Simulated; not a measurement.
# Ti2AlC (P6_3/mmc): probes of nuclei, edges and cores

Aim: for Ti2AlC (P6_3/mmc) in the cell below, make these runs: field gradients and densities at the nuclei; the cell as listed in the source, atoms relaxed.

Program: an electronic-structure code. Level of theory: DFT PBE, scalar-relativistic, plane waves, PAW. These are calculated values, not measurements.

## Step 1: Starting point

The structure is hexagonal, space group P6_3/mmc (No. 194). The conventional cell has a = 3.066 Å, b = 3.066 Å, c = 13.746 Å, α = 90.00°, β = 90.00°, γ = 120.00°. Ti (site symmetry 3m) is surrounded by 3 C at 2.11 Å. Al (site symmetry -6m2) is surrounded by 6 Ti at 2.90 Å and 6 Al at 3.07 Å. Around C (site symmetry -3m) lie 6 Ti at 2.11 Å.

Structure file:

```
Ti Al C
1.0
     3.06638    0.00000    0.00000
    -1.53319    2.65556    0.00000
     0.00000    0.00000   13.74617
Ti Al C
4 2 2
Direct
  0.33333 0.66667 0.08320
  0.66667 0.33333 0.58320
  0.66667 0.33333 0.91680
  0.33333 0.66667 0.41680
  0.33333 0.66667 0.75000
  0.66667 0.33333 0.25000
  0.00000 0.00000 0.00000
  0.00000 0.00000 0.50000
```

This cell comes from an earlier session at PBE: 13.992 Å³/atom at 0.02 GPa, on a 12×12×4 mesh.

## Step 2: Field gradients and densities at the nuclei

The input, input.yaml:

```yaml
crystal:
  lattice:
    - [3.0663790286, 0.0, 0.0]
    - [-1.5331895143, 2.6555621364, 0.0]
    - [0.0, 0.0, 13.7461721146]
  atoms:
    - { symbol: Ti, position: [0.3333333333, 0.6666666667, 0.0831969854] }
    - { symbol: Ti, position: [0.6666666667, 0.3333333333, 0.5831969854] }
    - { symbol: Ti, position: [0.6666666667, 0.3333333333, 0.9168030146] }
    - { symbol: Ti, position: [0.3333333333, 0.6666666667, 0.4168030146] }
    - { symbol: Al, position: [0.3333333333, 0.6666666667, 0.75] }
    - { symbol: Al, position: [0.6666666667, 0.3333333333, 0.25] }
    - { symbol: C, position: [0.0, 0.0, 0.0] }
    - { symbol: C, position: [0.0, 0.0, 0.5] }
basis:
  ecutwfc: 420
  ecutrho_ratio: 4
kpoints:
  mp_grid: { grid: [12, 12, 4] }
hamiltonian:
  xc: pbe
scf:
  occupations: { method: gaussian, width: 0.05 }
output:
  forces: true
  stress: true
  eigenvalues: true
  efg:
    contact_densities: true
    quadrupole_moments_barn: { Ti: 0.247, Al: 0.1466 }
```

The run is started by

```
dft run input.yaml --threads 2 --pin off --max-ram 5120MiB --backend cpu --events-out ev --progress --plain --runs-dir out
```

The log of the run:

```text
Warning: RAYON_NUM_THREADS=2 ignored (pool sized by the plan → 2); use --threads N
Engine: dft, x86_64-unknown-linux-gnu
Pseudopotentials: kind: paw
Pseudopotential: Ti, paw, valence charge 12, recommended cutoff 420 eV (normal), Ti.paw
Pseudopotential: Al, paw, valence charge 3, recommended cutoff 420 eV (normal), Al.paw
Pseudopotential: C, paw, valence charge 4, recommended cutoff 420 eV (normal), C.paw
Functional definition: PBE
  parameter kappa = 0.804
  parameter beta = 0.06672455060314922
  exchange = pbe_x(kappa = kappa, mu = beta*pi^2/3)
  correlation = pbe_c(beta = beta)
Crystal: 8 atoms, lattice volume = 111.935 Å³
Basis set: ecut = 420 eV, 2181 PW (Γ), exchange–correlation on 48×48×192 points (8 copies of the dense FFT grid, shifted against one another)
Bands: 39, of which v1, the nominal top of the filled ones, is band 31 counted from 1 (30 counted from 0)
Symmetry: 24 space group operations
Space group: P63/mmc (ITA 194), of the structure as read, at distance tolerance 4.8e-5 Å
k-points: 57 of 576
Non-local potential: Ti, projectors of the file, l = 0: 3, l = 1: 2, l = 2: 3, l = 3: 1
Non-local potential: Al, projectors of the file, l = 0: 2, l = 1: 2, l = 2: 1
Non-local potential: C, projectors of the file, l = 0: 2, l = 1: 2, l = 2: 1
PAW form: soft (Blöchl's): semilocal exchange-correlation on the pseudo side does not see the compensation charge
PAW one-centre angular grid: Ti, 590 points (default); XC on 64 Gauss nodes
PAW one-centre angular grid: Al, 110 points (default); XC on 64 Gauss nodes
PAW one-centre angular grid: C, 110 points (default); XC on 64 Gauss nodes
Initial density: superposition of atomic densities (neutral atoms: chi_scale 0, normalization atom), corrected by the library's trained network
Initial wavefunctions: pseudopotential atomic-orbital guess
Functional: x = pbe(κ = 0.804, μ = 0.2195149727645171), c = pbe(β = 0.06672455060314922)
SCF iter   1: F=—  HF=-11581.284902 eV  |F-HF|=—  |Δ(HF+E_count)|=         —  Δρ=4.09e-3  dr2=1.87e-2  ethr=1.77e-3  ⟨swp⟩=5.9  Hψ=9080  notcnv=0  defer=4
preconditioner: auto → Kerker (q_TF=auto, 2.472 Å⁻¹)  [metal: Δε(μ)=0.013 eV  Ē_g=5.397 eV  σ=0.050 eV  W_gap=0.15  n_scr=28 (ndim 8)  ℏωp=19.2 eV  f_vac=0.000  D(μ)=2.11/eV (n_scr^D=8)]
SCF iter   2: F=—  HF=-11581.280784 eV  |F-HF|=—  |Δ(HF+E_count)|=   4.12e-3  Δρ=1.67e-3  dr2=3.05e-3  ethr=3.02e-5  ⟨swp⟩=2.0  Hψ=3449  notcnv=0  defer=119
SCF iter   3: F=—  HF=-11581.280277 eV  |F-HF|=—  |Δ(HF+E_count)|=   5.07e-4  Δρ=5.68e-4  dr2=4.99e-4  ethr=4.92e-6  ⟨swp⟩=2.1  Hψ=2507  notcnv=0  defer=119
SCF iter   4: F=—  HF=-11581.280209 eV  |F-HF|=—  |Δ(HF+E_count)|=   6.74e-5  Δρ=1.16e-4  dr2=2.07e-5  ethr=8.05e-7  ⟨swp⟩=2.0  Hψ=2721  notcnv=0  defer=119
SCF iter   5: F=—  HF=-11581.280161 eV  |F-HF|=—  |Δ(HF+E_count)|=   4.78e-5  Δρ=2.34e-5  dr2=5.66e-7  ethr=3.34e-8  ⟨swp⟩=2.0  Hψ=2792  notcnv=0  defer=119
SCF iter   6: F=-11581.280161 eV  HF=-11581.280161 eV  |F-HF|=6.23e-9  |Δ(HF+E_count)|=   4.06e-8  Δρ=5.82e-6  dr2=2.43e-8  ethr=1.61e-10  ⟨swp⟩=9.1  Hψ=9010  notcnv=0
SCF 1 converged in 6 iterations: F = -11581.280161 eV  dr2 = 2.43e-8
SCF converged after 6 iterations
Free energy (F): -11581.280161 eV
Harris-Foulkes:  -11581.280161 eV  (|F-HF|=6.23e-9)
Internal energy: -11581.277433 eV  (E = F + TS)
E sigma→0 (E₀):  -11581.278797 eV
Entropy (-TS):   -0.002729 eV (-0.341 meV/atom)
Fermi energy:    11.395486 eV
--- Per-component energies (eV) ---
  E_band       = -640.649269
  E_kinetic    = 1315.733394
  E_local      = -5593.214930  (includes V_loc(G=0)·N_el)
  E_nonlocal   = 100.486480
  E_hartree    = 2453.272843
  E_xc         = -569.521598
  E_vxc        = -670.387508  (∫ρ·V_xc dr)
  E_paw        = -5320.716916  (= ΣΔE_a)
  E_vpaw       = -699.809583  (= ΣTr[D̂ρ^β])
  E_aug_tail   = 0.000528  (compensation charges beyond the density's cutoff)
  E_ewald      = -3967.317233
  E_smearing   = -0.002729  (= −TS)
  E_closure    = 0.000000  (closes the sum)
  Σ components = -11581.280161   (vs F -11581.280161, Δ=0.00e0)
--- Forces (eV/Å), atoms counted from 1 ---
  atom   1  Ti     0.00000000     0.00000000     0.00062622
  atom   2  Ti    -0.00000000    -0.00000000     0.00062622
  atom   3  Ti     0.00000000    -0.00000000    -0.00062622
  atom   4  Ti    -0.00000000     0.00000000    -0.00062622
  atom   5  Al    -0.00000000     0.00000000     0.00000000
  atom   6  Al    -0.00000000    -0.00000000     0.00000000
  atom   7  C      0.00000000    -0.00000000     0.00000000
  atom   8  C     -0.00000000    -0.00000000     0.00000000
  max |Σ_I F_I| component: 1.73e-17 eV/Å
--- Stress (GPa, compression-positive) ---
        0.015694       0.000000       0.000000
       -0.000000       0.015694       0.000000
        0.000000       0.000000       0.016249
  P = ⅓ Tr σ = 0.0159 GPa (0.159 kbar)
--- PAW observables at the nuclei: V_zz in 10²¹ V/m², potentials from the cell's mean, atoms counted from 1 ---
  atom   1  Ti V_zz =    +2.537289   η = 0.0000   by run symmetry: allowed   C_q = +15.1538 MHz
            electrostatic potential = -2530.047231 V   contact ρ = 56786.091197 e/Å³
  atom   2  Ti V_zz =    +2.537289   η = 0.0000   by run symmetry: allowed   C_q = +15.1538 MHz
            electrostatic potential = -2530.047231 V   contact ρ = 56786.091197 e/Å³
  atom   3  Ti V_zz =    +2.537289   η = 0.0000   by run symmetry: allowed   C_q = +15.1538 MHz
            electrostatic potential = -2530.047231 V   contact ρ = 56786.091197 e/Å³
  atom   4  Ti V_zz =    +2.537289   η = 0.0000   by run symmetry: allowed   C_q = +15.1538 MHz
            electrostatic potential = -2530.047231 V   contact ρ = 56786.091197 e/Å³
  atom   5  Al V_zz =    -4.655748   η = 0.0000   by run symmetry: allowed   C_q = -16.5036 MHz
            electrostatic potential = -1232.908699 V   contact ρ = 10086.954324 e/Å³
  atom   6  Al V_zz =    -4.655748   η = 0.0000   by run symmetry: allowed   C_q = -16.5036 MHz
            electrostatic potential = -1232.908699 V   contact ρ = 10086.954324 e/Å³
  atom   7  C  V_zz =    +0.258113   η = 0.0000   by run symmetry: allowed
            electrostatic potential = -419.470089 V   contact ρ = 869.705913 e/Å³
  atom   8  C  V_zz =    +0.258113   η = 0.0000   by run symmetry: allowed
            electrostatic potential = -419.470089 V   contact ρ = 869.705913 e/Å³
--- Band table (eV; the first three rows and the last of 57) ---
  k-point 0: bands = ["-45.1326", "-45.1326", "-45.0606", "-45.0606", "-21.6685", "-21.6665", "-21.2838", "-21.2815", "-21.1895", "-21.1895", "-21.1894", "-21.1894", "-21.1390", "-21.1390", "-21.1390", "-21.1390", "0.2167", "0.2912", "3.5390", "4.0007", "6.0873", "7.0133", "9.1035", "9.1035", "9.1068", "9.1068", "9.1269", "10.0470", "11.8311", "12.1319", "12.3149", "12.3149", "12.3338", "12.3338", "13.2109", "13.2109", "13.2554", "13.2554", "14.0472"]
  k-point 1: bands = ["-45.1326", "-45.1326", "-45.0606", "-45.0606", "-21.6682", "-21.6668", "-21.2835", "-21.2818", "-21.1895", "-21.1895", "-21.1895", "-21.1895", "-21.1390", "-21.1390", "-21.1390", "-21.1390", "0.2271", "0.2798", "3.5966", "3.9194", "6.2192", "6.8620", "9.1039", "9.1039", "9.1063", "9.1063", "9.2777", "9.9165", "11.8887", "12.0978", "12.3176", "12.3176", "12.3310", "12.3310", "13.2171", "13.2171", "13.2486", "13.2486", "14.0557"]
  k-point 2: bands = ["-45.1326", "-45.1326", "-45.0606", "-45.0606", "-21.6675", "-21.6675", "-21.2826", "-21.2826", "-21.1895", "-21.1895", "-21.1895", "-21.1895", "-21.1390", "-21.1390", "-21.1390", "-21.1390", "0.2530", "0.2530", "3.7468", "3.7468", "6.5322", "6.5322", "9.1052", "9.1052", "9.1052", "9.1052", "9.6061", "9.6061", "12.0043", "12.0043", "12.3243", "12.3243", "12.3243", "12.3243", "13.2326", "13.2326", "13.2326", "13.2326", "14.0759"]
  k-point 56: bands = ["-45.0443", "-45.0443", "-45.0443", "-45.0443", "-21.5220", "-21.5220", "-21.5215", "-21.5215", "-21.5039", "-21.5039", "-21.3429", "-21.3429", "-21.2796", "-21.2796", "-21.2792", "-21.2792", "1.8105", "1.8105", "7.6054", "7.6054", "7.6547", "7.6547", "8.7030", "8.7030", "9.1757", "9.1757", "9.8902", "9.8902", "10.1966", "10.1966", "10.7173", "10.7173", "11.7808", "11.7808", "13.1477", "13.1477", "13.8216", "13.8216", "14.1568"]
```

Wall time 4.3 s (2 threads of Intel Xeon 6975P-C (Granite Rapids), shared host); peak memory 0.58 GiB.

Read off: volume 13.992 Å³/atom, pressure 0.02 GPa, a metal on this mesh.

| site | Vzz (10²¹ V/m²) | η | isotope | CQ (MHz) |
| --- | --- | --- | --- | --- |
| Ti1 | 2.537 | 0.00 | 49Ti | 15.15 |
| Ti2 | 2.537 | 0.00 | 49Ti | 15.15 |
| Ti3 | 2.537 | 0.00 | 49Ti | 15.15 |
| Ti4 | 2.537 | 0.00 | 49Ti | 15.15 |
| Al5 | -4.656 | 0.00 | 27Al | -16.50 |
| Al6 | -4.656 | 0.00 | 27Al | -16.50 |
| C7 | 0.258 | 0.00 | - | - |
| C8 | 0.258 | 0.00 | - | - |

[end of part 1 of 2]
